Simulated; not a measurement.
# ZrCl4: properties of a relaxed candidate, part 3 of 3

The task, for ZrCl4: see whether it has a gap, which orbitals make up the states near it and how charge is shared, tighten the relaxation, test it by its phonons and get the carriers' masses.

DFT PBE, scalar-relativistic, plane waves, PAW. Earlier steps stand in the parts before.

**4. A run with other settings**

input.yaml reads:

```yaml
crystal:
  lattice:
    - [7.0182369602, 0.0, 0.2694573456]
    - [0.0, 8.3376223866, 0.0]
    - [-2.0349843146, 0.0, 6.015318178]
  atoms:
    - { symbol: Zr, position: [0.0, 0.1489123107, 0.25] }
    - { symbol: Zr, position: [0.0, 0.8510876893, 0.75] }
    - { symbol: Cl, position: [0.2035272051, 0.0952941376, 0.9900395699] }
    - { symbol: Cl, position: [0.7964727949, 0.0952941376, 0.5099604301] }
    - { symbol: Cl, position: [0.7964727949, 0.9047058624, 0.0099604301] }
    - { symbol: Cl, position: [0.2035272051, 0.9047058624, 0.4900395699] }
    - { symbol: Cl, position: [0.768788581, 0.3287144495, 0.039586245] }
    - { symbol: Cl, position: [0.231211419, 0.3287144495, 0.460413755] }
    - { symbol: Cl, position: [0.231211419, 0.6712855505, 0.960413755] }
    - { symbol: Cl, position: [0.768788581, 0.6712855505, 0.539586245] }
basis:
  ecutwfc: 420
kpoints:
  mp_grid: { grid: [4, 4, 4] }
hamiltonian:
  xc: pbe
scf:
  occupations: { method: fermi_dirac, width: 2.0 }
  max_iter: 50
output:
  forces: true
  eigenvalues: true
  stress: true
```

Started as:

```bash
$ dft run input.yaml --threads 1 --pin off --max-ram 2560MiB --backend cpu --events-out ev --progress --plain --runs-dir out
```

Log, shortened:

```text
Warning: RAYON_NUM_THREADS=1 ignored (pool sized by the plan → 1); use --threads N
band count auto-derived: 187 (N_el = 80.0; filled up to band 40; 50 by the electrons, moments and atoms)
[...]
Pseudopotentials: kind: paw
Pseudopotential: Zr, paw, valence charge 12, recommended cutoff 420 eV (normal), Zr.paw
Pseudopotential: Cl, paw, valence charge 7, recommended cutoff 420 eV (normal), Cl.paw
Functional definition: PBE
[...]
  atom   5  Cl    -1.50398825    -0.38315119     0.44782576
  atom   6  Cl     1.50398825    -0.38315119    -0.44782576
  atom   7  Cl    -1.53611725     1.99374121    -1.71440954
  atom   8  Cl     1.53611725     1.99374121     1.71440954
[...]
--- Stress (GPa, compression-positive) ---
        9.302450      -0.000000       1.091098
       -0.000000       9.118350      -0.000000
        1.091098      -0.000000       9.529319
  P = ⅓ Tr σ = 9.3167 GPa (93.167 kbar)
--- Band table (eV; the first three rows and the last of 30) ---
[...]
```

Wall time 3.4 min (1 thread of AMD EPYC (Zen 3), shared host); peak memory 1.7 GiB.

**5. Can this result be trusted?**

The run converged and reported no error. It gives a largest force of 3.0 eV/Å, far from the sound run.

Look at the input: scf.occupations.method is fermi_dirac; scf.occupations.width is 2.0. A smearing this wide moves electrons out of filled levels into empty ones. A Fermi-Dirac width of 2 eV is an electron temperature of 23200 K.

To undo it: delete scf.occupations.width (the default then holds) and set scf.occupations.method to fixed.

| run | ending | energy change | pressure (GPa) | gap (eV) | force (eV/Å) | cycles | time |
| --- | --- | --- | --- | --- | --- | --- | --- |
| step 3 | converged | 0 | 0.0 | 3.73 | 0.00 | 144 | 25 min |
| altered | converged | +683.3 meV/atom (σ→0) | 9.3 | 5.52 | 3.05 | 9 | 3.4 min |

Changing the smearing moves the energy by +683.3 meV/atom (σ→0 values), and the pressure goes from 0.0 to 9.3 GPa, the gap on the mesh goes from 3.73 to 5.52 eV and the largest force goes from 0.00 to 3.05 eV/Å.

**6. Zone-centre modes**

input.yaml reads:

```yaml
crystal:
  lattice:
    - [7.0182369602, 0.0, 0.2694573456]
    - [0.0, 8.3376223866, 0.0]
    - [-2.0349843146, 0.0, 6.015318178]
  atoms:
    - { symbol: Zr, position: [0.0, 0.1489123107, 0.25] }
    - { symbol: Zr, position: [0.0, 0.8510876893, 0.75] }
    - { symbol: Cl, position: [0.2035272051, 0.0952941376, 0.9900395699] }
    - { symbol: Cl, position: [0.7964727949, 0.0952941376, 0.5099604301] }
    - { symbol: Cl, position: [0.7964727949, 0.9047058624, 0.0099604301] }
    - { symbol: Cl, position: [0.2035272051, 0.9047058624, 0.4900395699] }
    - { symbol: Cl, position: [0.768788581, 0.3287144495, 0.039586245] }
    - { symbol: Cl, position: [0.231211419, 0.3287144495, 0.460413755] }
    - { symbol: Cl, position: [0.231211419, 0.6712855505, 0.960413755] }
    - { symbol: Cl, position: [0.768788581, 0.6712855505, 0.539586245] }
basis:
  ecutwfc: 420
kpoints:
  mp_grid: { grid: [4, 4, 4] }
hamiltonian:
  xc: pbe
scf:
  occupations: { method: fixed }
output:
  eigenvalues: true
phonons:
  method: dfpt
  dielectric: true
  rigid_motions: translations
  eigenvectors: true
```

Started as:

```bash
$ dft run input.yaml --threads 1 --pin off --max-ram 2560MiB --backend cpu --events-out ev --progress --plain --runs-dir out
```

Log:

```text
Warning: RAYON_NUM_THREADS=1 ignored (pool sized by the plan → 1); use --threads N
[... 9 set-up lines as earlier in the session ...]
Crystal: 10 atoms, lattice volume = 356.561 Å³
Basis set: ecut = 420 eV, 6987 PW (Γ), exchange–correlation on 96×120×96 points (8 copies of the dense FFT grid, shifted against one another)
Bands: 50, of which v1, the nominal top of the filled ones, is band 40 counted from 1 (39 counted from 0)
[... 1 set-up line as earlier in the session ...]
k-points: 36 of 64 (irreducible under 1 space group operation, time reversal used)
[... 8 set-up lines as earlier in the session ...]
SCF iter   1: F=—  HF=-17021.901990 eV  |F-HF|=—  |Δ(HF+E_count)|=         —  Δρ=1.11e-3  dr2=2.99e-3  ethr=1.77e-3  ⟨swp⟩=4.4  Hψ=6241  notcnv=0  defer=159
preconditioner: auto → Resta (q_TF=auto, 2.127 Å⁻¹)  ε∞=4.0  [insulator: Δε(μ)=3.734 eV  Ē_g=9.034 eV  n_scr=56 (ndim 8)  ℏωp=15.7 eV  f_vac=0.271  ε∞_Penn≈4.0]
SCF iter   2: F=—  HF=-17021.900997 eV  |F-HF|=—  |Δ(HF+E_count)|=   9.93e-4  Δρ=6.18e-4  dr2=9.17e-4  ethr=3.74e-6  ⟨swp⟩=2.0  Hψ=3594  notcnv=0  defer=287
SCF iter   3: F=—  HF=-17021.901519 eV  |F-HF|=—  |Δ(HF+E_count)|=   5.22e-4  Δρ=1.44e-4  dr2=2.08e-4  ethr=1.15e-6  ⟨swp⟩=2.0  Hψ=2857  notcnv=0  defer=287
SCF iter   4: F=—  HF=-17021.901503 eV  |F-HF|=—  |Δ(HF+E_count)|=   1.60e-5  Δρ=5.62e-5  dr2=1.87e-5  ethr=2.59e-7  ⟨swp⟩=2.0  Hψ=2101  notcnv=0  defer=144
SCF iter   5: F=—  HF=-17021.901509 eV  |F-HF|=—  |Δ(HF+E_count)|=   5.76e-6  Δρ=1.76e-5  dr2=2.34e-6  ethr=2.34e-8  ⟨swp⟩=2.0  Hψ=2444  notcnv=0  defer=144
SCF iter   6: F=—  HF=-17021.901528 eV  |F-HF|=—  |Δ(HF+E_count)|=   1.93e-5  Δρ=6.85e-6  dr2=2.97e-7  ethr=2.92e-9  ⟨swp⟩=2.0  Hψ=2510  notcnv=0  defer=144
SCF iter   7: F=—  HF=-17021.901528 eV  |F-HF|=—  |Δ(HF+E_count)|=   4.15e-8  Δρ=2.21e-6  dr2=3.20e-8  ethr=3.71e-10  ⟨swp⟩=2.0  Hψ=2536  notcnv=0  defer=144
SCF iter   8: F=—  HF=-17021.901528 eV  |F-HF|=—  |Δ(HF+E_count)|=   4.83e-9  Δρ=5.13e-7  dr2=1.98e-9  ethr=4.01e-11  ⟨swp⟩=2.1  Hψ=2513  notcnv=0  defer=144
SCF iter   9: F=—  HF=-17021.901528 eV  |F-HF|=—  |Δ(HF+E_count)|=  8.22e-10  Δρ=1.73e-7  dr2=1.92e-10  ethr=2.47e-12  ⟨swp⟩=2.0  Hψ=2336  notcnv=0  defer=144
SCF iter  10: F=-17021.901528 eV  HF=-17021.901528 eV  |F-HF|=3.64e-12  |Δ(HF+E_count)|=  1.27e-10  Δρ=3.92e-8  dr2=8.65e-12  ethr=1.00e-12  ⟨swp⟩=13.6  Hψ=10386  notcnv=0
SCF 1 converged in 10 iterations: F = -17021.901528 eV  dr2 = 8.65e-12
NSCF: frozen V_eff on 2 k-points
DFPT response loops at Γ: preconditioner auto → none (the input reference at scf.mixing.eps_inf says where Resta's filter doesn't serve); β = 0.50; Broyden in place of MSR1
the run's response loops start from zero, take more passes and end by a threshold: the memory limit or budget leaves too little room for the subspace of the ground state's own states beside the solves, or none could be made (phonons.method)
WARN: field response: ε∞, Z* and everything formed from them stand on the 4×4×4 k-mesh, whose period is 19.41 times the interband length at k = (0.0000, 0.0000, 0.0000), direct gap 3.781 eV, 14 or more, which is no proof that they serve; for the points inside a basis there was no room: the run's memory limit does not hold the making of the basis
```

It took 32 min on 1 thread of AMD EPYC (Zen 3), shared host.

It was stopped at the time limit.

**7. Band edges anywhere in the zone**

input.yaml reads:

```yaml
crystal:
  lattice:
    - [6.9371918827, 0.0, 0.1805725908]
    - [0.0, 8.1584529009, 0.0]
    - [-2.0873847678, 0.0, 6.0079484671]
  atoms:
    - { symbol: Zr, position: [0.0, 0.1517158229, 0.25] }
    - { symbol: Zr, position: [0.0, 0.8482841771, 0.75] }
    - { symbol: Cl, position: [0.206922926, 0.0976903813, 0.9945080108] }
    - { symbol: Cl, position: [0.793077074, 0.0976903813, 0.5054919892] }
    - { symbol: Cl, position: [0.793077074, 0.9023096187, 0.0054919892] }
    - { symbol: Cl, position: [0.206922926, 0.9023096187, 0.4945080108] }
    - { symbol: Cl, position: [0.76408719, 0.3353715773, 0.0348001413] }
    - { symbol: Cl, position: [0.23591281, 0.3353715773, 0.4651998587] }
    - { symbol: Cl, position: [0.23591281, 0.6646284227, 0.9651998587] }
    - { symbol: Cl, position: [0.76408719, 0.6646284227, 0.5348001413] }
basis:
  ecutwfc: 420
kpoints:
  mp_grid: { grid: [4, 4, 4] }
  band_path: { path: [VBM, CBM], npoints: 2 }
hamiltonian:
  xc: pbe
scf:
  occupations: { method: gaussian, width: 0.02 }
output:
  forces: false
  stress: false
  eigenvalues: true
checkpoint:
  read: start.run
  write: ck
  compress: false
  write_wavefunctions: false
  write_every: 100000
```

Started as:

```bash
$ dft run input.yaml --threads 1 --pin off --max-ram 2560MiB --backend cpu --events-out ev --progress --plain --runs-dir out
```

Log, shortened:

```text
Warning: checkpoint.read: basis.xc_grid differs: saved 2, current 1 (points along each axis for each point of the dense box; where the key is left out runs that use forces, runs that use the stress, dielectric runs by a finite field, finite-displacement phonons, runs of [...]
Warning: RAYON_NUM_THREADS=1 ignored (pool sized by the plan → 1); use --threads N
[...]
[... 4 set-up lines as earlier in the session ...]
[...]
SCF iter   2: F=-17021.898925 eV  HF=-17021.898925 eV  |F-HF|=7.28e-9  |Δ(HF+E_count)|=   6.66e-9  Δρ=1.11e-6  dr2=5.81e-9  ethr=2.01e-11  ⟨swp⟩=5.8  Hψ=4598  notcnv=0
[...]
NSCF: frozen V_eff on 80 k-points
NSCF: frozen V_eff on 80 k-points
NSCF: frozen V_eff on 80 k-points
NSCF: frozen V_eff on 80 k-points
NSCF: frozen V_eff on 33 k-points
NSCF: frozen V_eff on 14 k-points
NSCF: frozen V_eff on 14 k-points
NSCF: frozen V_eff on 3 k-points
SCF converged after 2 iterations
Free energy (F): -17021.898925 eV
[...]
E sigma→0 (E₀):  -17021.898925 eV
Fermi energy:    1.668592 eV
[...]
--- Band table (eV; the first three rows and the last of 30) ---
[...]
```

Run time: 4.5 min. Hardware: 1 thread of AMD EPYC (Zen 3), shared host; peak memory 0.88 GiB.

start.run is the saved state of the run that this one goes on from.

**8. Eigenvalues a small step from each edge**

Changes to input.yaml since step 7:

```diff
@@ -20,3 +20,2 @@
   mp_grid: { grid: [4, 4, 4] }
-  band_path: { path: [VBM, CBM], npoints: 2 }
 hamiltonian:
@@ -29,2 +28,35 @@
   eigenvalues: true
+  eigenstates:
+    kpoints:
+      - [0.0, 0.0, 0.0]
+      - [0.022081768, 0.0, -0.006644352]
+      - [-0.022081768, 0.0, 0.006644352]
+      - [0.0, 0.025969162, 0.0]
+      - [0.0, -0.025969162, 0.0]
+      - [0.00057478, 0.0, 0.019123894]
+      - [-0.00057478, 0.0, -0.019123894]
+      - [0.015614168, 0.018362971, -0.004698266]
+      - [-0.015614168, -0.018362971, 0.004698266]
+      - [0.016020599, 0.0, 0.008824369]
+      - [-0.016020599, 0.0, -0.008824369]
+      - [0.000406431, 0.018362971, 0.013522635]
+      - [-0.000406431, -0.018362971, -0.013522635]
+      - [0.013080764, 0.014993303, 0.007205067]
+      - [-0.013080764, -0.014993303, -0.007205067]
+      - [0.0, 0.5, 0.0]
+      - [0.022081768, 0.5, -0.006644352]
+      - [-0.022081768, 0.5, 0.006644352]
+      - [0.0, 0.525969162, 0.0]
+      - [0.0, 0.474030838, 0.0]
+      - [0.00057478, 0.5, 0.019123894]
+      - [-0.00057478, 0.5, -0.019123894]
+      - [0.015614168, 0.518362971, -0.004698266]
+      - [-0.015614168, 0.481637029, 0.004698266]
+      - [0.016020599, 0.5, 0.008824369]
+      - [-0.016020599, 0.5, -0.008824369]
+      - [0.000406431, 0.518362971, 0.013522635]
+      - [-0.000406431, 0.481637029, -0.013522635]
+      - [0.013080764, 0.514993303, 0.007205067]
+      - [-0.013080764, 0.485006697, -0.007205067]
+    e_range: [-5.21377, 5.21377]
 checkpoint:
```

Started as:

```bash
$ dft run input.yaml --threads 1 --pin off --max-ram 2560MiB --backend cpu --events-out ev --progress --plain --runs-dir out
```

Log:

```text
Warning: checkpoint.read: basis.xc_grid differs: saved 2, current 1 (points along each axis for each point of the dense box; where the key is left out runs that use forces, runs that use the stress, dielectric runs by a finite field, finite-displacement phonons, runs of phonons.displacement_patterns under a GGA or a meta-GGA, phonons by method: dfpt, dielectric runs by the response, runs on support functions, runs on PAW files under a meta-GGA or a hybrid on one, runs at kind: all_electron or under a hybrid on a GGA, runs under a text's formulas of a gradient, and runs on PAW files that evaluate rPW86 or Becke's exchange or LYP's correlation can take a finer level, which can go by the root key accuracy; a number is taken as typed: the saved number, typed, holds this deck to the state's level, where the deck is accepted there); the SCF iterates at this deck's level from the saved density; a trajectory continued from that state goes on on another energy surface; basis.xc_grid: 2, typed and accepted, keeps it on the saved one
Warning: RAYON_NUM_THREADS=1 ignored (pool sized by the plan → 1); use --threads N
[... 9 set-up lines as earlier in the session ...]
Crystal: 10 atoms, lattice volume = 343.105 Å³
Basis set: ecut = 420 eV, 6711 PW (Γ)
Bands: 50, of which v1, the nominal top of the filled ones, is band 40 counted from 1 (39 counted from 0)
[... 2 set-up lines as earlier in the session ...]
k-points: 30 of 64
[... 5 set-up lines as earlier in the session ...]
Initial density: read from a saved state, or passed on in memory by an earlier SCF of this step, an earlier step, the calling program or the single point that the run made first
[... 2 set-up lines as earlier in the session ...]
iter 1 solved again at ethr=1.00e-7 eV; its pass at ethr=3.10e-3 eV (dr2=8.00e-5 eV) is discarded
SCF iter   1: F=—  HF=-17021.898925 eV  |F-HF|=—  |Δ(HF+E_count)|=         —  Δρ=1.99e-6  dr2=1.60e-8  ethr=1.00e-7  ⟨swp⟩=3.0  Hψ=10879  notcnv=0
eigensolver tolerance schedule: the retry pair's looser diagonalisation over-reported the residual by 4986.42 of it (diagonalisation noise at 0.19 of the residual, at the tolerance the schedule requests for it); recorded, not acted on — ethr = c·dr2/N_el stays at c = 1.0e-1
preconditioner: auto → Resta (q_TF=auto, 2.140 Å⁻¹)  ε∞=4.2  [insulator: Δε(μ)=3.714 eV  Ē_g=9.026 eV  σ=0.020 eV  W_gap=1.00  n_scr=56 (ndim 8)  ℏωp=16.0 eV  f_vac=0.242  D(μ)=0.00/eV (n_scr^D=0)  ε∞_Penn≈4.2]
SCF iter   2: F=-17021.898925 eV  HF=-17021.898925 eV  |F-HF|=7.28e-9  |Δ(HF+E_count)|=   6.66e-9  Δρ=1.11e-6  dr2=5.81e-9  ethr=2.01e-11  ⟨swp⟩=5.8  Hψ=4598  notcnv=0
SCF 1 converged in 2 iterations: F = -17021.898925 eV  dr2 = 5.81e-9
NSCF: frozen V_eff on 30 k-points
SCF converged after 2 iterations
Free energy (F): -17021.898925 eV
Harris-Foulkes:  -17021.898925 eV  (|F-HF|=7.28e-9)
Internal energy: -17021.898925 eV  (E = F + TS)
E sigma→0 (E₀):  -17021.898925 eV
Fermi energy:    1.668592 eV
--- Per-component energies (eV) ---
  E_band       = -789.845609
  E_kinetic    = 1947.167658
  E_local      = -5977.504862  (includes V_loc(G=0)·N_el)
  E_nonlocal   = 382.291080
  E_hartree    = 2172.360068
  E_xc         = -1178.089649
  E_vxc        = -1354.500654  (∫ρ·V_xc dr)
  E_paw        = -11179.575385  (= ΣΔE_a)
  E_vpaw       = -132.018843  (= ΣTr[D̂ρ^β])
  E_aug_tail   = 0.000770  (compensation charges beyond the density's cutoff)
  E_ewald      = -3188.548605
  E_smearing   = -0.000000  (= −TS)
  E_closure    = -0.000000  (closes the sum)
  Σ components = -17021.898925   (vs F -17021.898925, Δ=0.00e0)
--- Band table (eV; the first three rows and the last of 30) ---
  k-point 0: bands = ["-48.2002", "-48.1974", "-26.2676", "-26.2445", "-26.2414", "-26.2235", "-26.2185", "-26.2142", "-13.8021", "-13.3344", "-13.2539", "-13.2226", "-12.7804", "-12.7732", "-12.7035", "-12.6783", "-3.3036", "-3.0286", "-2.8385", "-2.7375", "-2.4822", "-2.3174", "-2.2934", "-1.8912", "-1.8898", "-1.6959", "-1.6584", "-1.5587", "-1.3811", "-1.0415", "-1.0113", "-0.9057", "-0.8444", "-0.7408", "-0.7023", "-0.5893", "-0.5633", "-0.5429", "-0.2126", "-0.1883", "3.5818", "3.6677", "3.7256", "3.8892", "3.9591", "4.0609", "5.5272", "5.8571", "5.9212", "6.1826"]
  k-point 1: bands = ["-48.1998", "-48.1978", "-26.2666", "-26.2526", "-26.2360", "-26.2256", "-26.2161", "-26.2129", "-13.7256", "-13.3553", "-13.3022", "-13.2423", "-12.7698", "-12.7660", "-12.7046", "-12.6907", "-3.1627", "-2.9564", "-2.8776", "-2.7427", "-2.6145", "-2.4941", "-2.1766", "-1.9191", "-1.8110", "-1.6599", "-1.5627", "-1.3938", "-1.3208", "-1.1615", "-1.0416", "-1.0344", "-0.9913", "-0.8902", "-0.6596", "-0.6258", "-0.4973", "-0.4192", "-0.2429", "-0.2404", "3.6165", "3.6999", "3.7289", "3.8457", "3.9114", "4.0617", "5.4888", "5.5932", "6.1374", "6.1577"]
  k-point 2: bands = ["-48.1988", "-48.1988", "-26.2618", "-26.2618", "-26.2303", "-26.2303", "-26.2128", "-26.2128", "-13.5374", "-13.5374", "-13.2816", "-13.2816", "-12.7587", "-12.7587", "-12.7045", "-12.7045", "-3.0755", "-3.0755", "-2.7652", "-2.7652", "-2.4561", "-2.4561", "-2.0215", "-2.0215", "-1.8291", "-1.8291", "-1.6021", "-1.6021", "-1.1810", "-1.1810", "-1.1199", "-1.1199", "-0.9099", "-0.9099", "-0.5882", "-0.5882", "-0.4585", "-0.4585", "-0.2697", "-0.2697", "3.6396", "3.6396", "3.7774", "3.7774", "3.9993", "3.9993", "5.4524", "5.4524", "6.1679", "6.1679"]
  k-point 29: bands = ["-48.1988", "-48.1988", "-26.2619", "-26.2619", "-26.2304", "-26.2304", "-26.2128", "-26.2128", "-13.5195", "-13.5195", "-13.2966", "-13.2966", "-12.7733", "-12.7733", "-12.6945", "-12.6945", "-3.0561", "-3.0561", "-2.8118", "-2.8118", "-2.3845", "-2.3845", "-1.9748", "-1.9748", "-1.7836", "-1.7836", "-1.6227", "-1.6227", "-1.3966", "-1.3966", "-1.0908", "-1.0908", "-0.9667", "-0.9667", "-0.5034", "-0.5034", "-0.4203", "-0.4203", "-0.2581", "-0.2581", "3.6463", "3.6463", "3.7538", "3.7538", "3.9595", "3.9595", "5.5073", "5.5073", "6.1748", "6.1748"]
```

Wall time 86 s (1 thread of AMD EPYC (Zen 3), shared host); peak memory 0.69 GiB.

The search puts the valence top at k = (0.000, 0.000, 0.000) and the conduction bottom at (0.000, 0.500, 0.000), 3.71 eV apart.

Effective masses from the curvature, by central differences over 0.02 1/Å, in electron masses along Cartesian directions (n/a: flat, of the wrong sign, or not an extremum):

| carrier | band | x | y | z | [110] | [101] | [011] | [111] |
| --- | --- | --- | --- | --- | --- | --- | --- | --- |
| hole | 40 | 8.38 | 6.47 | 3.78 | 7.29 | 4.28 | 4.77 | 4.81 |
| hole | 39 | 5.88 | 3.08 | 5.27 | 4.04 | 2.70 | 3.89 | 2.81 |
| electron | 41 | 9.99 | 4.66 | 3.00 | 6.34 | 14.99 | 3.65 | 8.61 |

Spin-orbit coupling is left out. With atoms this heavy it can split or remix the bands at the edges, so these masses can change.

**9. Results**

The summary covers parts 1 to 3.

| quantity | value |
| --- | --- |
| gap | 3.71 eV, indirect on the path |
| Bader charges | Zr +2.31, Cl -0.63 to -0.53 e |
| gap over the zone | 3.71 eV, indirect |
| valence top, conduction bottom (fractional k) | (0.000, 0.000, 0.000), (0.000, 0.500, 0.000) |
| hole masses | 2.70 to 8.38 m0 along the directions sampled |
| electron masses | 3.00 to 14.99 m0 along the directions sampled |

What this shows: The gap is 3.71 eV, with the valence top at Γ and the conduction bottom at Z on the path. Of the projected weight, the top eV of the valence band is Cl 3p (96 %), and the lowest eV of the conduction band Zr 4d (79 %). Bader charges of up to 2.3 e point to polar bonding. Electron masses come out at 3.00 to 14.99 and hole masses at 2.70 to 8.38 m0. These cover the sampled directions only.
